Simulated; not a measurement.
# KLuS2: response to strain

Aim: deform KLuS2 (zz strain of -1 %) and compute stress, forces and field gradients with LAPW, PAW and all-electron datasets made for the crystal.

Computed with an electronic-structure code (DFT LDA, scalar-relativistic, unless a step's input says otherwise).

### 1 The starting structure

The structure is trigonal, space group R-3m (No. 166). The conventional cell has a = 3.949 Å, b = 3.949 Å, c = 21.871 Å, α = 90.00°, β = 90.00°, γ = 120.00°. K (site symmetry -3m) is surrounded by 6 S at 3.15 Å. Around Lu (site symmetry -3m) lie 6 S at 2.71 Å. Around S (site symmetry 3m) lie 3 Lu at 2.71 Å and 3 K at 3.15 Å.

Structure file:

```
CELL_PARAMETERS angstrom
1.97450 1.13998 7.29033
-1.97450 1.13998 7.29033
0.00000 -2.27996 7.29033
ATOMIC_POSITIONS crystal
K 0.00000 0.00000 0.00000
Lu 0.50000 0.50000 0.50000
S 0.23369 0.23369 0.23369
S 0.76631 0.76631 0.76631
```

Atoms are numbered in the order of the input: K1, Lu2, S3, S4.

### 2 After the deformation

Space group R-3m before, R-3m after.

### 3 Full-potential LAPW

The input, input.yaml:

```yaml
crystal:
  lattice:
    - [1.9745012299, 1.1399788166, 7.2174267]
    - [-1.9745012299, 1.1399788166, 7.2174267]
    - [0.0, -2.2799576331, 7.2174267]
  atoms:
    - { symbol: K, position: [0.0, 0.0, 0.0] }
    - { symbol: Lu, position: [0.5, 0.5, 0.5] }
    - { symbol: S, position: [0.23369, 0.23369, 0.23369] }
    - { symbol: S, position: [0.76631, 0.76631, 0.76631] }
kpoints:
  mp_grid: { grid: [7, 7, 7] }
  band_path:
    path:
      - [0.0, 0.0, 0.0]
      - [0.5, 0.5, 0.5]
      - [0.816701599, 0.183298401, 0.5]
      - [0.5, -0.183298401, 0.183298401]
      - [0.5, 0.0, 0.0]
      - [0.0, 0.0, 0.0]
      - [0.3416492005, -0.3416492005, 0.0]
      - [0.6583507995, 0.0, 0.3416492005]
      - [0.5, 0.0, 0.5]
    npoints: 5
scf:
  occupations: { method: fermi_dirac, width: 0.01 }
hamiltonian:
  xc: lda
  pseudopotentials: { kind: all_electron, lapw: { basis_error: 0.001 } }
output:
  forces: true
  stress: true
  eigenvalues: true
```

Started as:

```bash
> dft run input.yaml --threads 1 --pin off --max-ram 4096MiB --backend cpu --events-out ev --progress --plain --runs-dir out
```

Standard output (excerpt; [...] marks lines left out):

```text
LAPW: plane waves up to 7.674 Å⁻¹, error target 1.0e-3 eV per atom; small_component_spin mean_spin; S in spheres of 1.151 Å, 14 of its electrons in bands, Dirac shells []; K in spheres of 1.552 Å, 9 of its electrons in bands, Dirac shells []; Lu in spheres of 1.552 Å, 35 of its electrons [...]
Pseudopotentials: kind: all_electron
Pseudopotential: K, LAPW, valence charge 9, Koelling and Harmon's equation, gaussian nucleus
Pseudopotential: Lu, LAPW, valence charge 35, Koelling and Harmon's equation, gaussian nucleus
Pseudopotential: S, LAPW, valence charge 14, Koelling and Harmon's equation, gaussian nucleus
Functional definition: SPW92
[...]
Crystal: 4 atoms, lattice volume = 97.474 Å³
Basis set: ecut = 224.3939509196494 eV, 755 PW (Γ), FFT grids on a1−a3, a2−a3, a3, exchange–correlation at level 2
Bands: 44, of which v1, the nominal top of the filled ones, is band 36 counted from 1 (35 counted from 0)
Symmetry: 12 space group operations
Space group: R-3m (ITA 166), of the structure as read, at distance tolerance 4.6e-5 Å
k-points: 44 of 343
[...]
SCF iter   1: F=—  HF=-434016.147371 eV  |F-HF|=—  |Δ(HF+E_count)|=         —  Δρ=3.76e-2  dr2=2.81e0  ethr=3.89e-3  ⟨swp⟩=2.0  Hψ=12623  notcnv=0
[...]
the basis was enlarged: its passes take 191.0 KiB over the memory plan, 1 of 1 planned eigensolver slots
[...]
SCF iter   9: F=-434015.079170 eV  HF=-434015.079170 eV  |F-HF|=2.11e-8  |Δ(HF+E_count)|=   7.10e-7  Δρ=7.81e-6  dr2=9.41e-8  ethr=1.51e-9  ⟨swp⟩=3.0  Hψ=5949  notcnv=0
[...]
NSCF: frozen V_eff on 41 k-points
SCF converged after 9 iterations
Free energy (F): -434015.079170 eV
[...]
E sigma→0 (E₀):  -434015.079170 eV
Fermi energy:    8.823065 eV
[...]
--- Forces (eV/Å), atoms counted from 1 ---
  atom   1  K      0.00000000    -0.00000000     0.00000000
  atom   2  Lu     0.00000000     0.00000000     0.00000000
  atom   3  S      0.00000000    -0.00000000    -0.22216140
  atom   4  S      0.00000000     0.00000000     0.22216140
[...]
--- Stress (GPa, compression-positive) ---
       -3.550529       0.000000       0.000000
        0.000000      -3.550529       0.000000
        0.000000       0.000000      -2.915574
  P = ⅓ Tr σ = -3.3389 GPa (-33.389 kbar)
--- Band table (eV; the first three rows and the last of 44) ---
[...]
```

Run time: 48 s. Hardware: 1 thread of Arm Neoverse V2, shared host; peak memory 0.53 GiB.

In short: pressure -3.34 GPa; gap 2.07 eV, indirect from Γ to F; largest force 0.222 eV/Å.

### 4 Frozen-core PAW

The input, input.yaml:

```yaml
crystal:
  lattice:
    - [1.9745012299, 1.1399788166, 7.2174267]
    - [-1.9745012299, 1.1399788166, 7.2174267]
    - [0.0, -2.2799576331, 7.2174267]
  atoms:
    - { symbol: K, position: [0.0, 0.0, 0.0] }
    - { symbol: Lu, position: [0.5, 0.5, 0.5] }
    - { symbol: S, position: [0.23369, 0.23369, 0.23369] }
    - { symbol: S, position: [0.76631, 0.76631, 0.76631] }
kpoints:
  mp_grid: { grid: [7, 7, 7] }
scf:
  occupations: { method: fermi_dirac, width: 0.01 }
hamiltonian:
  xc: lda
  pseudopotentials: { kind: paw }
output:
  forces: true
  stress: true
  eigenvalues: true
  efg: { contact_densities: true }
```

Started as:

```bash
> dft run input.yaml --threads 1 --pin off --max-ram 4096MiB --backend cpu --events-out ev --progress --plain --runs-dir out
```

Standard output (excerpt; [...] marks lines left out):

```text
[...]
Lu: output.efg is read without spin–orbit coupling, which moves field gradients at and beside such atoms by some per cent and up to a factor of two; PAW files take it under magnetization.noncollinear and magnetization.spin_orbit
[...]
Pseudopotentials: kind: paw
Pseudopotential: K, paw, valence charge 9, recommended cutoff 420 eV (normal)
Pseudopotential: Lu, paw, valence charge 25, recommended cutoff 420 eV (normal)
Pseudopotential: S, paw, valence charge 6, recommended cutoff 420 eV (normal)
[... 1 set-up line as earlier in the session ...]
[...]
Crystal: 4 atoms, lattice volume = 97.474 Å³
Basis set: ecut = 420 eV, 1963 PW (Γ), FFT grids on a1−a3, a2−a3, a3
Bands: 28, of which v1, the nominal top of the filled ones, is band 23 counted from 1 (22 counted from 0)
[... 2 set-up lines as earlier in the session ...]
[...]
--- Stress (GPa, compression-positive) ---
       -3.556979       0.000000       0.000000
        0.000000      -3.556979       0.000000
        0.000000       0.000000      -2.922512
  P = ⅓ Tr σ = -3.3455 GPa (-33.455 kbar)
--- PAW observables at the nuclei: V_zz in 10²¹ V/m², potentials from the cell's mean, atoms counted from 1 ---
  atom   1  K  V_zz =    -1.823200   η = 0.0000   by run symmetry: allowed
            electrostatic potential = -2067.496203 V   contact ρ = 34517.333363 e/Å³
  atom   2  Lu V_zz =    +3.505907   η = 0.0000   by run symmetry: allowed
            electrostatic potential = -13863.698131 V   contact ρ = 6938576.539388 e/Å³
  atom   3  S  V_zz =    -0.363602   η = 0.0000   by run symmetry: allowed
            electrostatic potential = -1634.835638 V   contact ρ = 19601.494217 e/Å³
  atom   4  S  V_zz =    -0.363602   η = 0.0000   by run symmetry: allowed
            electrostatic potential = -1634.835638 V   contact ρ = 19601.494217 e/Å³
--- Band table (eV; the first three rows and the last of 44) ---
[... band rows left out ...]
[...]
```

Wall time 9.7 s (1 thread of Arm Neoverse V2, shared host); peak memory 0.47 GiB.

In short: pressure -3.35 GPa; gap on the k mesh 2.12 eV (an odd mesh misses the zone boundary); largest force 0.223 eV/Å; Vzz K1 -1.82 (η = 0.00), Lu2 3.51 (η = 0.00), S3 -0.36 (η = 0.00) (10²¹ V/m²).

### 5 All-electron PAW on datasets made for the crystal

Changes to input.yaml since step 4:

```diff
@@ -16,3 +16,3 @@
   xc: lda
-  pseudopotentials: { kind: paw }
+  pseudopotentials: { kind: all_electron, datasets: crystal }
 output:
```

Started as:

```bash
> dft run input.yaml --threads 1 --pin off --max-ram 4096MiB --backend cpu --events-out ev --progress --plain --runs-dir out
```

Standard output (excerpt; [...] marks lines left out):

```text
[...]
Lu: output.efg is read without spin–orbit coupling, which moves field gradients at and beside such atoms by some per cent and up to a factor of two; PAW files take it under magnetization.noncollinear and magnetization.spin_orbit
[...]
[... 1 set-up line as earlier in the session ...]
Pseudopotential: K, paw, valence charge 9, recommended cutoff 340 eV (normal), Koelling and Harmon's equation, gaussian nucleus
Pseudopotential: Lu, paw, valence charge 25, recommended cutoff 340 eV (normal), Koelling and Harmon's equation, gaussian nucleus
Pseudopotential: S, paw, valence charge 6, recommended cutoff 340 eV (normal), Koelling and Harmon's equation, gaussian nucleus
[... 1 set-up line as earlier in the session ...]
[...]
Crystal: 4 atoms, lattice volume = 97.474 Å³
Basis set: ecut = 340 eV, 1371 PW (Γ), FFT grids on a1−a3, a2−a3, a3
[...]
--- Stress (GPa, compression-positive) ---
       -3.550801       0.000000       0.000000
        0.000000      -3.550801       0.000000
        0.000000       0.000000      -2.915861
  P = ⅓ Tr σ = -3.3392 GPa (-33.392 kbar)
--- PAW observables at the nuclei: V_zz in 10²¹ V/m², potentials from the cell's mean, atoms counted from 1 ---
  atom   1  K  V_zz =    -1.828999   η = 0.0000   by run symmetry: allowed
            electrostatic potential = -2064.282488 V   contact ρ = 34557.065479 e/Å³
  atom   2  Lu V_zz =    +3.813776   η = 0.0000   by run symmetry: allowed
            electrostatic potential = -13857.837353 V   contact ρ = 6935326.640471 e/Å³
  atom   3  S  V_zz =    -0.364012   η = 0.0000   by run symmetry: allowed
            electrostatic potential = -1631.516072 V   contact ρ = 19619.266340 e/Å³
  atom   4  S  V_zz =    -0.364012   η = 0.0000   by run symmetry: allowed
            electrostatic potential = -1631.516072 V   contact ρ = 19619.266340 e/Å³
--- Band table (eV; the first three rows and the last of 44) ---
[... band rows left out ...]
[...]
```

It took 24 s on 1 thread of Arm Neoverse V2, shared host; peak memory 0.83 GiB.

This run gives: pressure -3.34 GPa; gap on the k mesh 2.12 eV (an odd mesh misses the zone boundary); largest force 0.222 eV/Å; Vzz K1 -1.83 (η = 0.00), Lu2 3.81 (η = 0.00), S3 -0.36 (η = 0.00) (10²¹ V/m²).

### 6 Side by side

Stress (GPa, compression positive):

```tsv
method	xx	yy	zz	yz	xz	xy
LAPW	-3.55	-3.55	-2.92	0.00	0.00	0.00
PAW	-3.56	-3.56	-2.92	0.00	0.00	0.00
crystal datasets	-3.55	-3.55	-2.92	0.00	0.00	0.00
```

Forces (eV/Å):

```tsv
atom	LAPW x	LAPW y	LAPW z	PAW x	PAW y	PAW z	crystal datasets x	crystal datasets y	crystal datasets z
K1	0.000	0.000	0.000	0.000	0.000	0.000	0.000	0.000	0.000
Lu2	0.000	0.000	0.000	0.000	0.000	0.000	0.000	0.000	0.000
S3	0.000	0.000	-0.222	0.000	0.000	-0.223	0.000	0.000	-0.222
S4	0.000	0.000	0.222	0.000	0.000	0.223	0.000	0.000	0.222
```

```
          method  pressure (GPa)  gap on the k mesh (eV)  largest force (eV/Å)  Vzz K1 (10²¹ V/m²)  Vzz Lu2 (10²¹ V/m²)  Vzz S3 (10²¹ V/m²)  SCF cycles, by the record's count
            LAPW           -3.34                    2.12                 0.222                   –                    –                   –                                  9
             PAW           -3.35                    2.12                 0.223               -1.82                 3.51               -0.36                                  8
crystal datasets           -3.34                    2.12                 0.222               -1.83                 3.81               -0.36                                  9
```

### 7 Summary of results

```
                                 quantity                                              value
                                 pressure  LAPW -3.34, PAW -3.35, crystal datasets -3.34 GPa
largest shear or deviatoric stress (LAPW)                                           0.42 GPa
```

In words: The largest part of the stress beyond the pressure is 0.42 GPa in size, in the zz component; the atoms are carried along and not relaxed. No run of the undeformed cell stands beside it, so pressure and stress hold what the given cell had before the change, as far as its symmetry allows. PAW: stress within 0.01 GPa of LAPW, forces within 1 meV/Å. Crystal datasets: stress within 0.01 GPa of LAPW, forces within 1 meV/Å. Spin-orbit coupling is left out, though the cell holds Lu; in elements this heavy it can shift bands and gaps by tenths of an eV.

The gaps are Kohn-Sham values of a semilocal functional, not quasiparticle or optical gaps. Such gaps usually fall short of the measured ones.
